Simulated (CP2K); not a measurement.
The system is GdO.

```
Gd O
1.0
     3.81838    0.00000    0.00000
     1.90919    3.30681    0.00000
     1.90919    1.10227    3.11769
Gd O
1 1
Direct
  0.00000 0.00000 0.00000
  0.75000 0.75000 0.75000
```

Program: CP2K 2026.2. Alike in all runs: task band structure; spin collinear, ferromagnetic start; cell as given; k mesh 9 × 9 × 9.

Order these runs on this cell by their pressure, lowest first.
A. level PBEsol; potentials or basis GTH_POTENTIALS Gd GTH-PBE-q18; POTENTIAL_UZH O GTH-PBE-q6; DZVP-MOLOPT-SR-GTH, DZVP-MOLOPT-PBE-GTH basis; smearing fermi-dirac 0.1 eV; NGRIDS 5; points a segment of the path (NPOINTS) 10; bands added on the path 6; CUTOFF of the grids 600 Ry
B. level r2SCAN; potentials or basis POTENTIAL_UZH Gd GTH-SCAN-q18, O GTH-SCAN-q6; DZVP-MOLOPT-SR-GTH, DZVP-MOLOPT-SCAN-GTH basis; smearing fermi-dirac 0.1 eV; NGRIDS 4; points a segment of the path (NPOINTS) 8; bands added on the path 2; CUTOFF of the grids 850 Ry
C. level LDA; potentials or basis GTH_POTENTIALS Gd GTH-PADE-q18, O GTH-PADE-q6; DZVP-MOLOPT-SR-GTH, DZVP-MOLOPT-PBE-GTH basis; smearing fermi-dirac 0.05 eV; NGRIDS 4; points a segment of the path (NPOINTS) 10; bands added on the path 2; CUTOFF of the grids 600 Ry

C (-6.5 GPa), A (-3.0 GPa), B (-1.4 GPa).

Caveats: the basis of atomic orbitals isn't converged, which shifts pressures, moduli and gaps; a cell with one magnetic atom can't hold antiferromagnetic order, which such compounds often take; the potentials were made for another functional, which shifts forces and pressure (some runs).

Runs at the PBE level aren't shown here.

Wall time of the runs with 2 atoms in the input: LDA band structure, 6.9 min; PBEsol band structure, 7.4 min; r2SCAN band structure, 17 min. They ran on 4 threads of Arm Neoverse N1. Launch command: `OMP_NUM_THREADS=4 cp2k.psmp -i gdo_bands.inp -o gdo_bands.out`. This isn't a like-for-like benchmark. The hosts were shared with other jobs, which can slow a run.
